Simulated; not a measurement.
# Cs: single points about a listed cell

How do energy, forces, pressure and gap of Cs change under random distortions, further strains and shifts, swapped elements, distortions that keep the symmetry? Each case is one self-consistent run.

Program: an electronic-structure code. Level of theory: DFT PBE, scalar-relativistic, plane waves, PAW. These are calculated values, not measurements.

**1. The starting structure**

The structure is tetragonal, space group I4/mmm (No. 139). Conventional cell: a = 5.500 Å, b = 5.500 Å, c = 8.194 Å, α = 90.00°, β = 90.00°, γ = 90.00°.

Coordinates:

```
CELL_PARAMETERS angstrom
-2.75008 2.75008 4.09724
2.75008 -2.75008 4.09724
2.75008 2.75008 -4.09724
ATOMIC_POSITIONS crystal
Cs 0.00000 0.00000 0.00000
```

The structure comes from the Materials Project (structure only).

**2. A change within the space group**

Against the listed cell: strain xx, yy, zz, yz, xz, xy = -5.3, -5.3, +3.7, +0.0, +0.0, +0.0 %.

Input file input.yaml:

```yaml
crystal:
  lattice:
    - [-2.6045964682, 2.6045964682, 4.2492465462]
    - [2.6045964682, -2.6045964682, 4.2492465462]
    - [2.6045964682, 2.6045964682, -4.2492465462]
  atoms:
    - { symbol: Cs, position: [0.0, 0.0, 0.0] }
basis:
  ecutwfc: 420
kpoints:
  mp_grid: { grid: [12, 12, 12] }
hamiltonian:
  xc: pbe
scf:
  occupations: { method: gaussian, width: 0.1 }
output:
  forces: true
  stress: true
  eigenvalues: true
```

Launch:

```bash
$ dft run input.yaml --threads 1 --pin off --max-ram 1331MiB --backend cpu --events-out ev --progress --plain --runs-dir out
```

Log (excerpt; [...] marks lines left out):

```text
Warning: RAYON_NUM_THREADS=1 ignored (pool sized by the plan → 1); use --threads N
[...]
Pseudopotentials: kind: paw
Pseudopotential: Cs, paw, valence charge 9, recommended cutoff 420 eV (normal), Cs.paw
Functional definition: PBE
[...]
Crystal: 1 atoms, lattice volume = 115.306 Å³
Basis set: ecut = 420 eV, 2295 PW (Γ), exchange–correlation on 80×80×80 points (8 copies of the dense FFT grid, shifted against one another)
Bands: 9, of which v1, the nominal top of the filled ones, is band 5 counted from 1 (4 counted from 0)
Symmetry: 16 space group operations
Space group: I4/mmm (ITA 139), of the structure as read, at distance tolerance 4.9e-5 Å
k-points: 163 of 1728
[...]
SCF iter   1: F=—  HF=-5670.763254 eV  |F-HF|=—  |Δ(HF+E_count)|=         —  Δρ=3.07e-4  dr2=1.99e-4  ethr=1.77e-3  ⟨swp⟩=6.0  Hψ=12166  notcnv=0
[...]
SCF iter   6: F=-5670.763656 eV  HF=-5670.763656 eV  |F-HF|=1.04e-8  |Δ(HF+E_count)|=   1.28e-7  Δρ=1.93e-6  dr2=1.15e-8  ethr=9.88e-10  ⟨swp⟩=3.4  Hψ=5784  notcnv=0
[...]
SCF converged after 6 iterations
Free energy (F): -5670.763656 eV
[...]
E sigma→0 (E₀):  -5670.760440 eV
Entropy (-TS):   -0.006433 eV (-6.433 meV/atom)
Fermi energy:    2.219629 eV
[...]
--- Forces (eV/Å), atoms counted from 1 ---
  atom   1  Cs     0.00000000     0.00000000     0.00000000
[...]
--- Stress (GPa, compression-positive) ---
        0.083180       0.000000       0.000000
        0.000000       0.083180      -0.000000
        0.000000      -0.000000      -0.056955
  P = ⅓ Tr σ = 0.0365 GPa (0.365 kbar)
--- Band table (eV; the first three rows and the last of 163) ---
  k-point 0: bands = ["-21.6403", "-8.3915", "-8.3826", "-8.3826", "0.5429", "4.3818", "4.8757", "4.8757", "5.1714"]
[...]
```

Run time: 6.3 s. Hardware: 1 thread of an x86-64 CPU, shared host; peak memory 0.58 GiB.

**3. Changing settings: ecutwfc 800 eV, n_extra_bands 32**

Changes to input.yaml since step 2:

```diff
@@ -8,3 +8,3 @@
 basis:
-  ecutwfc: 420
+  ecutwfc: "800 eV"
 kpoints:
@@ -15,5 +15,6 @@
   occupations: { method: gaussian, width: 0.1 }
+  n_extra_bands: 32
 output:
   forces: true
+  eigenvalues: true
   stress: true
-  eigenvalues: true
```

Launch:

```bash
$ dft run input.yaml --threads 1 --pin off --max-ram 1331MiB --backend cpu --events-out ev --progress --plain --runs-dir out
```

Log (excerpt; [...] marks lines left out):

```text
Warning: RAYON_NUM_THREADS=1 ignored (pool sized by the plan → 1); use --threads N
scf.n_extra_bands = 32 over 5 filled bands (N_el = 9.0): the run solves 37 bands
[...]
[... 3 set-up lines as earlier in the session ...]
[...]
Crystal: 1 atoms, lattice volume = 115.306 Å³
Basis set: ecut = 800 eV, 5891 PW (Γ), exchange–correlation on 108×108×108 points (8 copies of the dense FFT grid, shifted against one another)
Bands: 37, of which v1, the nominal top of the filled ones, is band 5 counted from 1 (4 counted from 0)
[... 2 set-up lines as earlier in the session ...]
k-points: 163 of 1728
[...]
SCF iter   1: F=—  HF=-5670.763455 eV  |F-HF|=—  |Δ(HF+E_count)|=         —  Δρ=3.22e-4  dr2=2.28e-4  ethr=1.77e-3  ⟨swp⟩=5.6  Hψ=32790  notcnv=0  defer=2081
[...]
SCF iter   6: F=-5670.763821 eV  HF=-5670.763821 eV  |F-HF|=1.49e-8  |Δ(HF+E_count)|=   1.52e-7  Δρ=2.86e-6  dr2=3.26e-8  ethr=1.11e-9  ⟨swp⟩=12.2  Hψ=41432  notcnv=0
[...]
SCF converged after 6 iterations
Free energy (F): -5670.763821 eV
[...]
E sigma→0 (E₀):  -5670.760604 eV
Entropy (-TS):   -0.006433 eV (-6.433 meV/atom)
Fermi energy:    2.219749 eV
[...]
--- Forces (eV/Å), atoms counted from 1 ---
  atom   1  Cs     0.00000000     0.00000000    -0.00000000
[...]
--- Stress (GPa, compression-positive) ---
        0.083292       0.000000       0.000000
        0.000000       0.083292       0.000000
        0.000000       0.000000      -0.056855
  P = ⅓ Tr σ = 0.0366 GPa (0.366 kbar)
--- Band table (eV; the first three rows and the last of 163) ---
[...]
```

Run time: 37 s. Hardware: 1 thread of an x86-64 CPU, shared host; peak memory 1.2 GiB.

| run | ending | energy change | pressure (GPa) | gap (eV) | force (eV/Å) | cycles | time |
| --- | --- | --- | --- | --- | --- | --- | --- |
| step 2 | converged | 0 | 0.0 | 0.00 | 0.00 | 6 | 6.3 s |
| variant | converged | -0.2 meV/atom | 0.0 | 0.00 | 0.00 | 6 | 37 s |

Changing the cutoff and band count hardly moves the energy: -0.2 meV/atom. Cost: 37 s against 6.3 s.

**4. A change within the space group**

The change: strain xx, yy, zz, yz, xz, xy = +5.0, +5.0, +2.0, +0.0, +0.0, +0.0 %.

Input file input.yaml:

```yaml
crystal:
  lattice:
    - [-2.888816767, 2.888816767, 4.1810275171]
    - [2.888816767, -2.888816767, 4.1810275171]
    - [2.888816767, 2.888816767, -4.1810275171]
  atoms:
    - { symbol: Cs, position: [0.0, 0.0, 0.0] }
basis:
  ecutwfc: 420
kpoints:
  mp_grid: { grid: [12, 12, 12] }
hamiltonian:
  xc: pbe
scf:
  occupations: { method: gaussian, width: 0.1 }
output:
  forces: true
  stress: true
  eigenvalues: true
```

Launch:

```bash
$ dft run input.yaml --threads 1 --pin off --max-ram 1331MiB --backend cpu --events-out ev --progress --plain --runs-dir out
```

Log (excerpt; [...] marks lines left out):

```text
Warning: RAYON_NUM_THREADS=1 ignored (pool sized by the plan → 1); use --threads N
[...]
[... 3 set-up lines as earlier in the session ...]
[...]
Crystal: 1 atoms, lattice volume = 139.567 Å³
Basis set: ecut = 420 eV, 2717 PW (Γ), exchange–correlation on 80×80×80 points (8 copies of the dense FFT grid, shifted against one another)
Bands: 9, of which v1, the nominal top of the filled ones, is band 5 counted from 1 (4 counted from 0)
[... 1 set-up line as earlier in the session ...]
Space group: I4/mmm (ITA 139), of the structure as read, at distance tolerance 5.2e-5 Å
k-points: 163 of 1728
[...]
SCF iter   1: F=—  HF=-5670.747631 eV  |F-HF|=—  |Δ(HF+E_count)|=         —  Δρ=3.77e-4  dr2=3.57e-4  ethr=1.77e-3  ⟨swp⟩=6.1  Hψ=12188  notcnv=0
[...]
SCF iter   6: F=-5670.748146 eV  HF=-5670.748146 eV  |F-HF|=1.84e-8  |Δ(HF+E_count)|=   2.05e-7  Δρ=2.10e-6  dr2=1.77e-8  ethr=1.11e-9  ⟨swp⟩=6.4  Hψ=7627  notcnv=0
[...]
SCF converged after 6 iterations
Free energy (F): -5670.748146 eV
[...]
E sigma→0 (E₀):  -5670.744882 eV
Entropy (-TS):   -0.006527 eV (-6.527 meV/atom)
Fermi energy:    1.469643 eV
[...]
--- Forces (eV/Å), atoms counted from 1 ---
  atom   1  Cs    -0.00000000     0.00000000     0.00000000
[...]
--- Stress (GPa, compression-positive) ---
       -0.244863       0.000000       0.000000
        0.000000      -0.244863       0.000000
        0.000000       0.000000      -0.255386
  P = ⅓ Tr σ = -0.2484 GPa (-2.484 kbar)
--- Band table (eV; the first three rows and the last of 163) ---
  k-point 0: bands = ["-22.4939", "-9.2600", "-9.2598", "-9.2598", "-0.0063", "3.7688", "3.8335", "3.8335", "4.6573"]
[...]
```

It took 8.7 s on 1 thread of an x86-64 CPU, shared host; peak memory 0.6 GiB.

**5. A change within a subgroup**

What differs from the listed cell: strain xx, yy, zz, yz, xz, xy = -1.6, -1.6, -7.1, -6.0, +6.0, -1.3 %.

Input file input.yaml:

```yaml
crystal:
  lattice:
    - [-2.4962934031, 2.4962934031, 3.474932896]
    - [2.9879620807, -2.9879620807, 4.1349510064]
    - [2.4229213898, 2.9145900674, -3.8049419512]
  atoms:
    - { symbol: Cs, position: [0.0, 0.0, 0.0] }
basis:
  ecutwfc: 420
kpoints:
  mp_grid: { grid: [10, 10, 10] }
hamiltonian:
  xc: pbe
scf:
  occupations: { method: gaussian, width: 0.1 }
output:
  forces: true
  stress: true
  eigenvalues: true
  write_density: true
  write_potential: true
  elf: true
  volumetric_format: npy
```

Launch:

```bash
$ dft run input.yaml --threads 1 --pin off --max-ram 1331MiB --backend cpu --events-out ev --progress --plain --runs-dir out
```

Log:

```text
Warning: RAYON_NUM_THREADS=1 ignored (pool sized by the plan → 1); use --threads N
Engine: dft, x86_64-unknown-linux-gnu
[... 3 set-up lines as earlier in the session ...]
  parameter kappa = 0.804
  parameter beta = 0.06672455060314922
  exchange = pbe_x(kappa = kappa, mu = beta*pi^2/3)
  correlation = pbe_c(beta = beta)
Crystal: 1 atoms, lattice volume = 110.513 Å³
Basis set: ecut = 420 eV, 2121 PW (Γ), exchange–correlation on 72×80×72 points (8 copies of the dense FFT grid, shifted against one another)
Bands: 9, of which v1, the nominal top of the filled ones, is band 5 counted from 1 (4 counted from 0)
Symmetry: 4 space group operations
Space group: C2/m (ITA 12), of the structure as read, at distance tolerance 4.8e-5 Å
k-points: 282 of 1000
Non-local potential: Cs, projectors of the file, l = 0: 3, l = 1: 2, l = 2: 2, l = 3: 2
PAW form: soft (Blöchl's): semilocal exchange-correlation on the pseudo side does not see the compensation charge
PAW one-centre angular grid: Cs, 194 points (default); XC on 64 Gauss nodes
Initial density: superposition of atomic densities (neutral atoms: chi_scale 0, normalization atom), corrected by the library's trained network
Initial wavefunctions: pseudopotential atomic-orbital guess
Functional: x = pbe(κ = 0.804, μ = 0.2195149727645171), c = pbe(β = 0.06672455060314922)
SCF iter   1: F=—  HF=-5670.748012 eV  |F-HF|=—  |Δ(HF+E_count)|=         —  Δρ=3.65e-4  dr2=3.96e-4  ethr=1.77e-3  ⟨swp⟩=6.0  Hψ=21086  notcnv=0
preconditioner: auto → Kerker (q_TF=auto, 1.796 Å⁻¹)  [metal: Δε(μ)=0.004 eV  Ē_g=2.679 eV  σ=0.100 eV  W_gap=0.03  n_scr=14 (ndim 8)  ℏωp=3.5 eV  f_vac=0.000  D(μ)=1.24/eV (n_scr^D=4)]
SCF iter   2: F=—  HF=-5670.748375 eV  |F-HF|=—  |Δ(HF+E_count)|=   3.63e-4  Δρ=2.76e-4  dr2=2.95e-4  ethr=4.40e-6  ⟨swp⟩=2.2  Hψ=6042  notcnv=0
SCF iter   3: F=—  HF=-5670.748466 eV  |F-HF|=—  |Δ(HF+E_count)|=   9.04e-5  Δρ=1.19e-4  dr2=5.81e-5  ethr=3.28e-6  ⟨swp⟩=1.6  Hψ=2684  notcnv=0
SCF iter   4: F=—  HF=-5670.748483 eV  |F-HF|=—  |Δ(HF+E_count)|=   1.75e-5  Δρ=3.93e-5  dr2=3.22e-6  ethr=6.46e-7  ⟨swp⟩=2.5  Hψ=3620  notcnv=0
SCF iter   5: F=—  HF=-5670.748488 eV  |F-HF|=—  |Δ(HF+E_count)|=   4.67e-6  Δρ=1.09e-5  dr2=2.52e-7  ethr=3.58e-8  ⟨swp⟩=2.5  Hψ=3802  notcnv=0
SCF iter   6: F=-5670.748488 eV  HF=-5670.748488 eV  |F-HF|=1.77e-8  |Δ(HF+E_count)|=   1.89e-7  Δρ=3.52e-6  dr2=3.09e-8  ethr=1.11e-9  ⟨swp⟩=10.2  Hψ=17745  notcnv=0
SCF 1 converged in 6 iterations: F = -5670.748488 eV  dr2 = 3.09e-8
SCF converged after 6 iterations
Free energy (F): -5670.748488 eV
Harris-Foulkes:  -5670.748488 eV  (|F-HF|=1.77e-8)
Internal energy: -5670.742308 eV  (E = F + TS)
E sigma→0 (E₀):  -5670.745398 eV
Entropy (-TS):   -0.006180 eV (-6.180 meV/atom)
Fermi energy:    2.420226 eV
--- Per-component energies (eV) ---
  E_band       = -90.553723
  E_kinetic    = 140.848736
  E_local      = -388.290179  (includes V_loc(G=0)·N_el)
  E_nonlocal   = 30.252185
  E_hartree    = 136.049306
  E_xc         = -172.937615
  E_vxc        = -124.624218  (∫ρ·V_xc dr)
  E_paw        = -5066.772941  (= ΣΔE_a)
  E_vpaw       = -20.836564  (= ΣTr[D̂ρ^β])
  E_aug_tail   = -0.000001  (compensation charges beyond the density's cutoff)
  E_ewald      = -349.891798
  E_smearing   = -0.006180  (= −TS)
  E_closure    = 0.000000  (closes the sum)
  Σ components = -5670.748488   (vs F -5670.748488, Δ=0.00e0)
--- Forces (eV/Å), atoms counted from 1 ---
  atom   1  Cs     0.00000000     0.00000000     0.00000000
  max |Σ_I F_I| component: 3.94e-31 eV/Å
--- Stress (GPa, compression-positive) ---
        0.155075      -0.028780      -0.184459
       -0.028780       0.155075       0.184459
       -0.184459       0.184459       0.191779
  P = ⅓ Tr σ = 0.1673 GPa (1.673 kbar)
--- Band table (eV; the first three rows and the last of 282) ---
  k-point 0: bands = ["-21.4448", "-8.1949", "-8.1864", "-8.1565", "0.6880", "4.3667", "4.7251", "5.4274", "6.0396"]
  k-point 1: bands = ["-21.4439", "-8.2020", "-8.2009", "-8.1605", "0.8351", "4.4332", "4.5171", "5.4827", "5.6883"]
  k-point 2: bands = ["-21.4415", "-8.2377", "-8.2204", "-8.1711", "1.2517", "4.0902", "4.6356", "4.9508", "5.6633"]
  k-point 281: bands = ["-21.4314", "-8.3692", "-8.2375", "-8.2290", "2.6749", "3.4145", "3.9770", "6.2839", "6.4990"]
```

Run time: 15 s. Hardware: 1 thread of an x86-64 CPU, shared host; peak memory 0.66 GiB.

Axes a, b and c in the maps are those of this run's conventional cell (a, b, c = 7.642, 7.548, 4.954 Å).

Density in a lattice plane of the grid's cell (edges 7.64 and 7.55 Å, at 0.000 of the third edge), which holds Cs.

Values in e/Å³, 12 rows by 12 columns:
```
 1.09  0.92  0.17  0.02  0.01  0.01  0.01  0.01  0.01  0.02  0.17  0.93
 0.32  0.18  0.04  0.01  0.01  0.01  0.01  0.01  0.01  0.01  0.04  0.18
 0.03  0.02  0.01  0.01  0.01  0.02  0.03  0.02  0.01  0.01  0.01  0.02
 0.01  0.01  0.01  0.01  0.04  0.18  0.32  0.18  0.04  0.01  0.01  0.01
 0.01  0.01  0.01  0.02  0.17  0.92  1.09  0.93  0.17  0.02  0.01  0.01
 0.01  0.01  0.01  0.03  0.30  1.09 -0.06  1.09  0.30  0.03  0.01  0.01
 0.01  0.01  0.01  0.02  0.17  0.93  1.09  0.92  0.17  0.02  0.01  0.01
 0.01  0.01  0.01  0.01  0.04  0.18  0.32  0.18  0.04  0.01  0.01  0.01
 0.03  0.02  0.01  0.01  0.01  0.02  0.03  0.02  0.01  0.01  0.01  0.02
 0.32  0.18  0.04  0.01  0.01  0.01  0.01  0.01  0.01  0.01  0.04  0.18
 1.09  0.93  0.17  0.02  0.01  0.01  0.01  0.01  0.01  0.02  0.17  0.92
-0.06  1.09  0.30  0.03  0.01  0.01  0.01  0.01  0.01  0.03  0.30  1.09
```
Columns run along the first of these edges and rows up along the second, over one cell in 12 and 12 even steps from the bottom left corner. Atoms in the plane (fractional): Cs at (0.00, 0.00), Cs at (0.50, 0.50).

ELF in the same plane.

Ten even steps from ' ' (0.04) to '@' (0.89):
```
..++@@@@%%--    ..::--======--::..    --%%@@@@++
@@@@@@@@++..    ..--------------..    ..++@@@@@@
@@@@%%++::      ..::..........::..      ::++%%@@
++==--..      ....              ....      ..--==
            ..                      ..          
        ....      ..--==++==--..      ....      
......::..      ::++%%@@@@@@%%++::      ..::....
--------..    ..++@@@@@@@@@@@@@@++..    ..------
====--::..    --%%@@@@++..++@@@@%%--    ..::--==
====--::..    --%%@@%%..  ..%%@@%%--    ..::--==
====--::..    --%%@@@@++..++@@@@%%--    ..::--==
--------..    ..++@@@@@@@@@@@@@@++..    ..------
......::..      ::++%%@@@@@@%%++::      ..::....
        ....      ..--==++==--..      ....      
            ..                      ..          
++==--..      ....              ....      ..--==
@@@@%%++::      ..::..........::..      ::++%%@@
@@@@@@@@++..    ..--------------..    ..++@@@@@@
..++@@@@%%--    ..::--======--::..    --%%@@@@++
  ..%%@@%%--    ..::--======--::..    --%%@@%%..
```
Columns run along the first of these edges and rows up along the second, over one cell in 24 and 20 even steps from the bottom left corner. Atoms in the plane (fractional): Cs at (0.00, 0.00), Cs at (0.50, 0.50).

Both are smooth fields of the valence electrons: close to the nuclei they are not physical.

**6. Substitution of an element, cell strained: Cs → K, first probe**

Against the listed cell: K takes all sites of Cs, and lengths are scaled by 0.899 as a first guess of the size; strain xx, yy, zz, yz, xz, xy = -1.4, -1.4, +4.6, +0.0, +0.0, +0.0 %.

Input file input.yaml:

```yaml
crystal:
  lattice:
    - [-2.4384663707, 2.4384663707, 3.8540331543]
    - [2.4384663707, -2.4384663707, 3.8540331543]
    - [2.4384663707, 2.4384663707, -3.8540331543]
  atoms:
    - { symbol: K, position: [0.0, 0.0, 0.0] }
basis:
  ecutwfc: 420
kpoints:
  mp_grid: { grid: [6, 6, 6] }
hamiltonian:
  xc: pbe
scf:
  occupations: { method: gaussian, width: 0.1 }
output:
  forces: true
  stress: true
  eigenvalues: true
```

Launch:

```bash
$ dft run input.yaml --threads 1 --pin off --max-ram 1331MiB --backend cpu --events-out ev --progress --plain --runs-dir out
```

Log (excerpt; [...] marks lines left out):

```text
Warning: RAYON_NUM_THREADS=1 ignored (pool sized by the plan → 1); use --threads N
[...]
[... 1 set-up line as earlier in the session ...]
Pseudopotential: K, paw, valence charge 9, recommended cutoff 420 eV (normal), K.paw
[... 1 set-up line as earlier in the session ...]
[...]
Crystal: 1 atoms, lattice volume = 91.666 Å³
Basis set: ecut = 420 eV, 1841 PW (Γ), exchange–correlation on 72×72×72 points (8 copies of the dense FFT grid, shifted against one another)
Bands: 9, of which v1, the nominal top of the filled ones, is band 5 counted from 1 (4 counted from 0)
[... 1 set-up line as earlier in the session ...]
Space group: I4/mmm (ITA 139), of the structure as read, at distance tolerance 4.5e-5 Å
k-points: 30 of 216
[...]
SCF iter   1: F=—  HF=-1537.742902 eV  |F-HF|=—  |Δ(HF+E_count)|=         —  Δρ=3.67e-4  dr2=4.05e-5  ethr=1.77e-3  ⟨swp⟩=5.3  Hψ=1986  notcnv=0
[...]
SCF iter   6: F=-1537.742792 eV  HF=-1537.742792 eV  |F-HF|=3.65e-10  |Δ(HF+E_count)|=   2.25e-8  Δρ=1.10e-6  dr2=3.66e-9  ethr=1.10e-9  ⟨swp⟩=3.0  Hψ=1089  notcnv=0
[...]
SCF converged after 6 iterations
Free energy (F): -1537.742792 eV
[...]
E sigma→0 (E₀):  -1537.739951 eV
Entropy (-TS):   -0.005681 eV (-5.681 meV/atom)
Fermi energy:    0.936925 eV
[...]
--- Forces (eV/Å), atoms counted from 1 ---
  atom   1  K      0.00000000     0.00000000     0.00000000
[...]
--- Stress (GPa, compression-positive) ---
       -0.427685       0.000000       0.000000
        0.000000      -0.427685       0.000000
       -0.000000       0.000000      -0.641604
  P = ⅓ Tr σ = -0.4990 GPa (-4.990 kbar)
--- Band table (eV; the first three rows and the last of 30) ---
  k-point 0: bands = ["-31.3235", "-14.7837", "-14.7837", "-14.7828", "-0.8995", "4.7374", "5.0798", "5.0798", "5.6055"]
[...]
```

Run time: 1.4 s. Hardware: 1 thread of an x86-64 CPU, shared host; peak memory 0.4 GiB.

**7. Substitution of an element, cell strained: Cs → K**

Changes to input.yaml since step 6:

```diff
@@ -10,3 +10,3 @@
 kpoints:
-  mp_grid: { grid: [6, 6, 6] }
+  mp_grid: { grid: [12, 12, 12] }
 hamiltonian:
```

Launch:

```bash
$ dft run input.yaml --threads 1 --pin off --max-ram 1331MiB --backend cpu --events-out ev --progress --plain --runs-dir out
```

Log (excerpt; [...] marks lines left out):

```text
Warning: RAYON_NUM_THREADS=1 ignored (pool sized by the plan → 1); use --threads N
[...]
[... 3 set-up lines as earlier in the session ...]
[...]
Crystal: 1 atoms, lattice volume = 91.666 Å³
Basis set: ecut = 420 eV, 1841 PW (Γ), exchange–correlation on 72×72×72 points (8 copies of the dense FFT grid, shifted against one another)
Bands: 9, of which v1, the nominal top of the filled ones, is band 5 counted from 1 (4 counted from 0)
[... 2 set-up lines as earlier in the session ...]
k-points: 163 of 1728
[...]
SCF iter   1: F=—  HF=-1537.750951 eV  |F-HF|=—  |Δ(HF+E_count)|=         —  Δρ=3.60e-4  dr2=3.97e-5  ethr=1.77e-3  ⟨swp⟩=5.2  Hψ=10801  notcnv=0
[...]
SCF iter   6: F=-1537.750825 eV  HF=-1537.750825 eV  |F-HF|=9.87e-10  |Δ(HF+E_count)|=   1.12e-9  Δρ=1.63e-6  dr2=3.17e-9  ethr=1.09e-9  ⟨swp⟩=2.8  Hψ=5909  notcnv=0
[...]
SCF converged after 6 iterations
Free energy (F): -1537.750825 eV
[...]
E sigma→0 (E₀):  -1537.748599 eV
Entropy (-TS):   -0.004453 eV (-4.453 meV/atom)
Fermi energy:    0.972124 eV
[...]
--- Forces (eV/Å), atoms counted from 1 ---
  atom   1  K      0.00000000     0.00000000     0.00000000
[...]
--- Stress (GPa, compression-positive) ---
       -0.461015       0.000000      -0.000000
        0.000000      -0.461015      -0.000000
        0.000000      -0.000000      -0.602870
  P = ⅓ Tr σ = -0.5083 GPa (-5.083 kbar)
--- Band table (eV; the first three rows and the last of 163) ---
  k-point 0: bands = ["-31.3231", "-14.7833", "-14.7833", "-14.7824", "-0.8993", "4.7372", "5.0802", "5.0802", "5.6056"]
[...]
```

Run time: 5.3 s. Hardware: 1 thread of an x86-64 CPU, shared host; peak memory 0.52 GiB.

(Continued in part 2 of 2.)
